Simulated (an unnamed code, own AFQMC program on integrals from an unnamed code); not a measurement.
# The oxygen atom (triplet): AFQMC on the coupled-cluster ladder, aug-cc-pVTZ

Aim: compute the oxygen atom (triplet) with auxiliary-field quantum Monte Carlo on the same integrals as coupled cluster, and set the energies side by side.

The runs use the unnamed code, Gaussian basis, and an in-house AFQMC program on its integrals; all values are calculated; aug-cc-pVTZ, frozen cores.

To be run: PBE (unrestricted); r2SCAN (unrestricted); PBE0 (unrestricted); B3LYP (unrestricted); wB97M-V (unrestricted); B2PLYP (unrestricted); CCSD(T) on UHF; CCSDT(Q) on UHF; Phaseless AFQMC, CISD trial on UHF; Phaseless AFQMC, single-determinant trial on UHF; Free-projection AFQMC, CISD trial on UHF.

### 1 The atom

A free atom, in its lowest state of this spin that the program finds.

1 atom, charge 0, spin multiplicity 3.

### 2 PBE (unrestricted)

Contents of in.yaml:

```yaml
crystal:
  periodic: [false, false, false]
  atoms:
    - {symbol: O, position_ang: [0.000000, 0.000000, 0.000000]}
basis:
  gaussian: {orbitals: aug-cc-pVTZ}
magnetization: {spin_polarized: true, initial_magnetization: 2}
hamiltonian: {xc: {name: PBE}}
output: {orbitals: {seedname: orbitals}}
```

Started as:

```bash
dft run in.yaml --threads 1 --pin off --events-out ev --progress --plain --max-ram 8192MiB --backend cpu
```

Log:

```text
Functional definition: PBE
  name "PBE"
  cite "Perdew, Burke & Ernzerhof, Phys. Rev. Lett. 77, 3865 (1996) doi:10.1103/PhysRevLett.77.3865"
  parent pbe
  parameter kappa = 0.804
  parameter beta = 0.06672455060314922
  exchange = pbe_x(kappa = kappa, mu = beta*pi^2/3)
  correlation = pbe_c(beta = beta)
219 factors; their error is unknown
mean field evaluation 1: about -2040.7575 eV, gradient 1.0e1 eV
mean field evaluation 2: about -2040.7224 eV, gradient 1.0e1 eV
mean field evaluation 4: about -2041.0695 eV, gradient 3.2e-2 eV
mean field evaluation 8: about -2041.0660 eV, gradient 6.8e-4 eV
mean field evaluation 16: about -2041.0660 eV, gradient 1.1e-2 eV
mean field evaluation 32: about -2041.0660 eV, gradient 1.6e-4 eV
mean field -2041.06601875 eV, -75.0077927049 hartree, gradient 8.0e-6 eV, S^2 2.003244; 4 other end points of the search recorded, 0 dependent functions left out
reference -2041.06605793 eV, -75.0077941448 hartree; 5, 3 occupied and 41, 43 virtual orbitals, 219 factors
Total energy: -2041.06605793 eV, -75.0077941448 hartree
```

It took 0.65 s on 1 thread of AMD EPYC 7R13 (Zen 3), shared host; peak memory 0.73 GiB.

From the report: ⟨S²⟩ of the determinant 2.003 (pure triplet: 2.00).

### 3 r2SCAN (unrestricted)

in.yaml: that of step 2 with these lines changed.

```diff
@@ -7,3 +7,2 @@
 magnetization: {spin_polarized: true, initial_magnetization: 2}
-hamiltonian: {xc: {name: PBE}}
-output: {orbitals: {seedname: orbitals}}
+hamiltonian: {xc: {name: r2SCAN}}
```

Launched as before.

Log:

```text
Functional definition: r2SCAN
  name "r2SCAN"
  cite "Furness, Kaplan, Ning, Perdew & Sun, J. Phys. Chem. Lett. 11, 8208 (2020) doi:10.1021/acs.jpclett.0c02405"
  cite "Furness, Kaplan, Ning, Perdew & Sun, J. Phys. Chem. Lett. 11, 9248 (2020) doi:10.1021/acs.jpclett.0c03077"
  parent r2scan
  parameter k0 = 0.174
  parameter k1 = 0.065
  parameter a1 = 4.9479
  exchange = r2scan_x(k0 = k0, k1 = k1, a1 = a1)
  correlation = r2scan_c
219 factors; their error is unknown
mean field evaluation 1: about -2042.1387 eV, gradient 9.6e0 eV
mean field evaluation 2: about -2042.2566 eV, gradient 6.7e0 eV
mean field evaluation 4: about -2042.3954 eV, gradient 4.4e-2 eV
mean field evaluation 8: about -2042.3939 eV, gradient 2.3e-3 eV
mean field -2042.39393279 eV, -75.0565926455 hartree, gradient 1.7e-5 eV, S^2 2.005743; 0 other end points of the search recorded, 0 dependent functions left out
reference -2042.39394901 eV, -75.0565932417 hartree; 5, 3 occupied and 41, 43 virtual orbitals, 219 factors
Total energy: -2042.39394901 eV, -75.0565932417 hartree
```

Wall time 0.67 s (1 thread of AMD EPYC 7R13 (Zen 3), shared host); peak memory 0.73 GiB.

From the report: ⟨S²⟩ of the determinant 2.006 (pure triplet: 2.00).

### 4 PBE0 (unrestricted)

in.yaml: that of step 3 with these lines changed.

```diff
@@ -7,2 +7,3 @@
 magnetization: {spin_polarized: true, initial_magnetization: 2}
-hamiltonian: {xc: {name: r2SCAN}}
+hamiltonian: {xc: {name: PBE0}}
+output: {orbitals: {seedname: orbitals}}
```

Same command.

Log:

```text
Functional definition: PBE0
  name "PBE0"
  cite "Adamo & Barone, J. Chem. Phys. 110, 6158 (1999) doi:10.1063/1.478522"
  cite "Perdew, Burke & Ernzerhof, Phys. Rev. Lett. 77, 3865 (1996) doi:10.1103/PhysRevLett.77.3865"
  parent pbe
  parameter a = 0.25
  parameter kappa = 0.804
  parameter beta = 0.06672455060314922
  exchange = (1 - a)*pbe_x(kappa = kappa, mu = beta*pi^2/3) + a*exact_x
  correlation = pbe_c(beta = beta)
219 factors; their error is unknown
mean field evaluation 1: about -2041.1353 eV, gradient 7.7e0 eV
mean field evaluation 2: about -2041.2499 eV, gradient 3.9e0 eV
mean field evaluation 4: about -2041.2983 eV, gradient 5.6e-2 eV
mean field evaluation 8: about -2041.2969 eV, gradient 1.2e-3 eV
mean field -2041.29687501 eV, -75.0162765159 hartree, gradient 8.5e-6 eV, S^2 2.003973; 0 other end points of the search recorded, 0 dependent functions left out
reference -2041.29690382 eV, -75.0162775745 hartree; 5, 3 occupied and 41, 43 virtual orbitals, 219 factors
Total energy: -2041.29690382 eV, -75.0162775745 hartree
```

Run time: 0.34 s. Hardware: 1 thread of AMD EPYC 7R13 (Zen 3), shared host; peak memory 0.73 GiB.

From the report: ⟨S²⟩ of the determinant 2.004 (pure triplet: 2.00).

### 5 B3LYP (unrestricted)

in.yaml: that of step 4 with these lines changed.

```diff
@@ -7,3 +7,2 @@
 magnetization: {spin_polarized: true, initial_magnetization: 2}
-hamiltonian: {xc: {name: PBE0}}
-output: {orbitals: {seedname: orbitals}}
+hamiltonian: {xc: {name: B3LYP}}
```

Same command.

Log:

```text
Functional definition: B3LYP
  name "B3LYP"
  cite "Stephens, Devlin, Chabalowski & Frisch, J. Phys. Chem. 98, 11623 (1994) doi:10.1021/j100096a001"
  cite "Becke, Phys. Rev. A 38, 3098 (1988) doi:10.1103/PhysRevA.38.3098"
  cite "Lee, Yang & Parr, Phys. Rev. B 37, 785 (1988) doi:10.1103/PhysRevB.37.785"
  cite "Vosko, Wilk & Nusair, Can. J. Phys. 58, 1200 (1980) doi:10.1139/p80-159"
  parameter a0 = 0.2
  parameter ax = 0.72
  parameter ac = 0.81
  exchange = (1 - a0 - ax)*slater_x + ax*b88_x + a0*exact_x
  correlation = (1 - ac)*vwn_rpa_c + ac*lyp_c
219 factors; their error is unknown
mean field evaluation 1: about -2043.2304 eV, gradient 8.3e0 eV
mean field evaluation 2: about -2043.3200 eV, gradient 5.6e0 eV
mean field evaluation 4: about -2043.4184 eV, gradient 4.6e-2 eV
mean field evaluation 8: about -2043.4165 eV, gradient 7.9e-4 eV
mean field -2043.41648582 eV, -75.0941707764 hartree, gradient 6.5e-5 eV, S^2 2.003916; 0 other end points of the search recorded, 0 dependent functions left out
reference -2043.41665931 eV, -75.0941771522 hartree; 5, 3 occupied and 41, 43 virtual orbitals, 219 factors
Total energy: -2043.41665931 eV, -75.0941771522 hartree
```

Wall time 0.33 s (1 thread of AMD EPYC 7R13 (Zen 3), shared host); peak memory 0.73 GiB.

From the report: ⟨S²⟩ of the determinant 2.004 (pure triplet: 2.00).

### 6 wB97M-V (unrestricted)

in.yaml: that of step 5 with these lines changed.

```diff
@@ -7,2 +7,3 @@
 magnetization: {spin_polarized: true, initial_magnetization: 2}
-hamiltonian: {xc: {name: B3LYP}}
+hamiltonian: {xc: {name: wB97M-V}}
+output: {orbitals: {seedname: orbitals}}
```

Launched as before.

Log, cut to the lines that bear on the results:

```text
Functional definition: wB97M-V
  name "wB97M-V"
  cite "Mardirossian & Head-Gordon, J. Chem. Phys. 144, 214110 (2016) doi:10.1063/1.4952647"
  cite "Becke, J. Chem. Phys. 107, 8554 (1997) doi:10.1063/1.475007"
  cite "Vydrov & Van Voorhis, J. Chem. Phys. 133, 244103 (2010) doi:10.1063/1.3521275"
  # Of w^i u^j: cxij and so on, Table III.
[...]
  gx(w, u) = 1 - cx + cx01*u + cx10*w
  gss(w, u) = css00 + css04*u^4 + css10*w + css20*w^2 + css43*w^4*u^3
  gos(w, u) = cos00 + cos10*w + (cos20 + cos21*u)*w^2 + (cos60 + cos61*u)*w^6
[...]
      + integral(e_c_pw_mod_opposite_spin*gos(b97_w_opposite, b97_u_opposite)) + vv10(b, c)
219 factors; their error is unknown
45 factors; integrals over basis functions are off by at most 1.6e-4 eV
[...]
mean field -2042.89477582 eV, -75.0749982875 hartree, gradient 2.8e-5 eV, S^2 2.004407; 0 other end points of the search recorded, 0 dependent functions left out
reference -2042.89481954 eV, -75.0749998943 hartree; 5, 3 occupied and 41, 43 virtual orbitals, 219 factors
Total energy: -2042.89481954 eV, -75.0749998943 hartree
```

Run time: 0.67 s. Hardware: 1 thread of AMD EPYC 7R13 (Zen 3), shared host; peak memory 0.73 GiB.

From the report: ⟨S²⟩ of the determinant 2.004 (pure triplet: 2.00).

### 7 B2PLYP (unrestricted)

in.yaml: that of step 6 with these lines changed.

```diff
@@ -7,3 +7,3 @@
 magnetization: {spin_polarized: true, initial_magnetization: 2}
-hamiltonian: {xc: {name: wB97M-V}}
-output: {orbitals: {seedname: orbitals}}
+hamiltonian: {xc: {name: B2PLYP}}
+correlation: {electrons: outside_noble_gas}
```

Launched as before.

Log, cut to the lines that bear on the results:

```text
Functional definition: B2PLYP
  name "B2PLYP"
  cite "Grimme, J. Chem. Phys. 124, 034108 (2006) doi:10.1063/1.2148954"
  cite "Becke, Phys. Rev. A 38, 3098 (1988) doi:10.1103/PhysRevA.38.3098"
  cite "Lee, Yang & Parr, Phys. Rev. B 37, 785 (1988) doi:10.1103/PhysRevB.37.785"
[...]
279 factors; integrals over basis functions are off by at most 1.7e-4 eV
[...]
mean field -2040.98300809 eV, -75.0047421192 hartree, gradient 8.5e-7 eV, S^2 2.005511; 0 other end points of the search recorded, 0 dependent functions left out
1 core orbitals not correlated: weight in the atoms' cores, before any rotation towards them, 1.000 or more for the frozen orbitals, at most 0.000 for the correlated occupied ones
reference -2040.98311231 eV, -75.0047459493 hartree; 4, 2 occupied and 41, 43 virtual orbitals, 279 factors
second order -4.66156353 eV of doubles, -0.00000000 eV of singles
Total energy: -2042.24173446 eV, -75.0509994603 hartree
```

Wall time 0.43 s (1 thread of AMD EPYC 7R13 (Zen 3), shared host); peak memory 0.73 GiB.

From the report: ⟨S²⟩ of the determinant 2.006 (pure triplet: 2.00).

### 8 CCSD(T) on UHF

Contents of in.yaml:

```yaml
crystal:
  periodic: [false, false, false]
  atoms:
    - {symbol: O, position_ang: [0.000000, 0.000000, 0.000000]}
basis:
  gaussian: {orbitals: aug-cc-pVTZ}
magnetization: {spin_polarized: true, initial_magnetization: 2}
correlation: {method: ccsd_t, electrons: outside_noble_gas, hamiltonian_folder: ham}
```

Started as:

```bash
dft run in.yaml --threads 1 --pin off --events-out ev --progress --plain --max-ram 24576MiB --backend cuda --devices 0, --max-vram 18GiB
```

Log, cut to the lines that bear on the results:

```text
Functional definition: HF
  name "HF"
  cite "Fock, Z. Phys. 61, 126 (1930) doi:10.1007/BF01340294"
  parent pbe
[...]
279 factors; integrals over basis functions are off by at most 1.7e-4 eV
[...]
mean field -2035.76495483 eV, -74.8129821991 hartree, gradient 2.1e-6 eV, S^2 2.009199; 4 other end points of the search recorded, 0 dependent functions left out
1 core orbitals not correlated: weight in the atoms' cores, before any rotation towards them, 1.000 or more for the frozen orbitals, at most 0.000 for the correlated occupied ones
reference -2035.76495483 eV, -74.8129821991 hartree; 4, 2 occupied and 41, 43 virtual orbitals, 279 factors
second order -3.98133468 eV of doubles, -0.00000000 eV of singles
cycle   1  -4.31756195 eV  change   -3.4e-1 eV  update   3.0e-2
[...]
cycle   9  -4.42292965 eV  change    4.0e-6 eV  update   4.9e-6
perturbative correction -0.09333471 eV, -0.0034299874 hartree
Total energy: -2040.28121919 eV, -74.9789518531 hartree
```

Wall time 14 s (1 × NVIDIA H100 80GB HBM3 with 1 thread of AMD EPYC 7R13 (Zen 3), shared host); peak host memory 0.82 GiB.

From the report: ⟨S²⟩ of the determinant 2.009 (pure triplet: 2.00); correlation -4.5163 eV; T1 0.008; largest double amplitude 0.04.

This run also writes the integrals to the folder ham.

(Continued in part 2 of 2.)
